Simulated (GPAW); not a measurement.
Write an ASE script for GPAW 26.7.0 that does the following.

```
Task                : relaxation of cell and atoms
Functional          : PBEsol
Dispersion          : D3(BJ)+ATM
Potentials or basis : PAW data sets generated in the run's folder for this functional
Cutoff              : 600 eV
Basis               : pw
k mesh              : 8 × 8 × 8
Occupations         : fermi-dirac, width 0.05 eV
Spin                : no spin polarisation
Maxiter             : 150
Optimizer           : BFGS
Fmax                : 0.02 eV/Å
Max steps           : 60
Convergence         : density=1e-05 forces=0.0001
```

GaGe:

```
CELL_PARAMETERS angstrom
0.00000 2.89784 2.89784
2.89784 0.00000 2.89784
2.89784 2.89784 0.00000
ATOMIC_POSITIONS crystal
Ge 0.00000 0.00000 0.00000
Ga 0.25000 0.25000 0.25000
```

The cell comes from a database or a generator and needn't be the stable form of this composition.

One way to write it, as run:

run.py

```python
from ase import Atoms
from ase.calculators.mixing import SumCalculator
from ase.filters import FrechetCellFilter
from ase.io import write
from ase.optimize import BFGS
from dftd3.ase import DFTD3
from gpaw import GPAW, PW, setup_paths

setup_paths.insert(0, '.')

atoms = Atoms(['Ge', 'Ga'],
              cell=[[0.0, 2.897844, 2.897844],
                    [2.897844, 0.0, 2.897844],
                    [2.897844, 2.897844, 0.0]],
              scaled_positions=[[0.0, 0.0, 0.0],
                                [0.25, 0.25, 0.25]],
              pbc=True)

calc = GPAW(mode=PW(600),
            xc='PBEsol',
            kpts={'size': (8, 8, 8), 'gamma': True},
            occupations={'name': 'fermi-dirac', 'width': 0.05},
            nbands=11,
            convergence={'density': 1e-05, 'forces': 0.0001},
            maxiter=150,
            txt='gpaw.txt')
atoms.calc = SumCalculator([calc, DFTD3(damping='d3bj', params_tweaks=dict(method='pbesol', atm=True))])
opt = BFGS(FrechetCellFilter(atoms), trajectory='relax.traj', logfile='-')
done = opt.run(fmax=0.02, steps=60)
calc.write('gs.gpw')
write('result.traj', atoms)
print('Converged:', done)
print('Cell:', atoms.cell.cellpar().round(4))
print('Volume:', round(atoms.get_volume(), 4))
print(atoms.get_scaled_positions().round(5))
```

Potentials or basis: PAW data sets generated in the run's folder for this functional, pw.

Launch:

```bash
$ gpaw-setup -f PBEsol Ga Ge
$ OMP_NUM_THREADS=1 python run.py
```

Results of the run:

```yaml
Relaxed_volume: 22.92 Å³/atom
Relaxed_cell: a = 4.017 Å, b = 4.017 Å, c = 4.017 Å, α = 60.00°, β = 60.00°, γ = 60.00°
Space_group_after_relaxing_to_0.05_Å: F-43m (No. 216)
Energy_gained_by_relaxing: 14.6 meV/atom
Ionic_steps: 4
Pressure_after_relaxing: 0.0 GPa
Band_gap_on_the_k_mesh: none (metal or under the smearing width)
Dispersion_energy_per_atom: -0.245 eV
```

Caveat: the real-space grid changes only in steps as the cell moves; pairwise dispersion overbinds metals, which lowers pressure and volume.

Run time: 32 s on 1 thread of Arm Neoverse V2, with other jobs on the host, peak memory 0.19 GiB.
